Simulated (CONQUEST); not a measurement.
HfB under changes of volume

One of the cells (12.326 Å³/atom); the others are scaled copies at fixed shape and fractional positions:

```xyz
4
Lattice="3.2668 0.0000 0.0000 0.0000 3.2668 0.0000 0.0000 0.0000 4.6200" Properties=species:S:1:pos:R:3 pbc="T T T"
Hf    0.0000    0.0000    2.3100
Hf    1.6334    1.6334    0.0000
B     0.0000    0.0000    0.0000
B     1.6334    1.6334    2.3100
```

* Program: CONQUEST 1.3
* Functional: PBE
* Potentials or basis: PseudoDojo NC PBE, DZP, grid of 32 × 32 × 48 points
* k mesh: 8 × 8 × 6
* Occupations: fermi-dirac, width 0.05 eV
* Spin: no spin polarisation

| volume (Å³/atom) | energy over the lowest point (meV/atom) | pressure (GPa) |
| --- | --- | --- |
| 11.587 | 302.98 | 52.0 |
| 11.833 | 228.92 | 44.6 |
| 12.080 | 165.36 | 38.3 |
| 12.326 | ? | ? |
| 12.573 | 66.12 | 26.3 |
| 12.819 | 29.51 | 21.4 |
| 13.066 | 0.00 | 16.8 |

Question: What does the run at 12.326 Å³/atom give?

Answer: Energy over the lowest point 110.92 meV/atom; pressure 32.2 GPa.

Worked out: A Birch-Murnaghan fit of order 3 (a polynomial in V^(-2/3)) to the other rows has no minimum within the range. It gives 111.40 meV/atom at 12.326 Å³/atom, against the run's 110.92, and -dE/dV = 32.1 GPa, against 32.2.

Energies are extrapolated to zero smearing.

Caveats: the basis of atomic orbitals isn't converged, which shifts pressures, moduli and gaps; the run breaks the cell's symmetry a little (some runs).

Run times: 7 timed runs behind this (PBE equation of state) took 2.5 to 2.9 min of wall time each (median 2.6 min), on one thread of AMD EPYC 7B13 (Zen 3). Launch command: `OMP_NUM_THREADS=1 Conquest`. The hosts were shared, so the times are rough.
